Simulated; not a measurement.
Debugging a comparison of functionals at one structure of LiY3, space group Pm-3m (unnamed code through its Python package).

Contents of `liy3.cif`:
```cif
data_LiY3
_cell_length_a 4.919707
_cell_length_b 4.919707
_cell_length_c 4.919707
_cell_angle_alpha 90.00000
_cell_angle_beta 90.00000
_cell_angle_gamma 90.00000
_symmetry_space_group_name_H-M 'P 1'
_symmetry_Int_Tables_number 1
loop_
_symmetry_equiv_pos_as_xyz
'x, y, z'
loop_
_atom_site_label
_atom_site_type_symbol
_atom_site_fract_x
_atom_site_fract_y
_atom_site_fract_z
Li1 Li    0.000000    0.000000    0.000000
Y2 Y    0.500000    0.500000    0.000000
Y3 Y    0.500000    0.000000    0.500000
Y4 Y    0.000000    0.500000    0.500000
```

The cells in order, each with its output:

**Cell 1**
```python
import dft as az
from ase.io import read
from tabulate import tabulate
```

**Cell 2**
```python
atoms = read("old_liy3.cif")
cell = az.Crystal.from_ase(atoms)

calc = (
    cell.calculation()
    .basis(450)
    .occupations("gaussian", width=0.05)
    .kpoints(5, 5, 5)
)
```
Output:
```text
Traceback (most recent call last):
  File "<cell 2>", line 1, in <module>
    atoms = read("old_liy3.cif")
  ...
FileNotFoundError: [Errno 2] No such file or directory: 'old_liy3.cif'
```

What is wrong, and how is it mended?

The fault: the structure file's name is wrong. The correction:

```diff
--- before
+++ after
@@
 # %%
-atoms = read("old_liy3.cif")
+atoms = read("liy3.cif")
 cell = az.Crystal.from_ase(atoms)
```

Run as a notebook:

(earlier cells as before)

In [2]:
```python
atoms = read("liy3.cif")
cell = az.Crystal.from_ase(atoms)

calc = (
    cell.calculation()
    .basis(450)
    .occupations("gaussian", width=0.05)
    .kpoints(5, 5, 5)
)
```

In [3]:
```python
rows = []
for value in ["r2scan", "lda", "pbesol"]:
    r = calc.functional(value).run(threads=1, pin="off").report
    rows.append((value, r["free_energy_ev"] / len(r["lattice"]["sites"]), r["n_iterations"], r["n_kpoints"]))
```
```text
DeckWarning: basis.ecutwfc = 450 eV is below the records' recommended 500 eV, and the density's cutoff is lower with it unless basis.ecutrho_ratio is high enough to keep the records' density cutoff: compare with a run at a higher cutoff
```

In [4]:
```python
print(tabulate(rows, headers=["functional", "F/atom (eV)", "iterations", "k-points"], floatfmt=".4f", tablefmt="plain"))
```
```text
functional      F/atom (eV)    iterations    k-points
r2scan           -2945.8366             7          10
lda              -2859.3630             6          10
pbesol           -2896.8490             6          10
```

Reading the output:
- The cutoff lies under the one recommended for these potentials in some of the runs.
- For a metal this k-point mesh is coarse: on a finer one energies can move by several to tens of meV an atom and pressures by half a GPa or more, differences at one mesh by less.
- The structure comes from a database of computed cells and needn't be a stable or known phase.
- Warnings are shown shortened and without file and line.
- Total energies of different functionals can't be compared; pressures, moments and gaps at this one structure can.
- It ran for 8.4 s on 1 thread of Arm Neoverse V1, with other jobs on the host, peak memory 0.57 GiB.
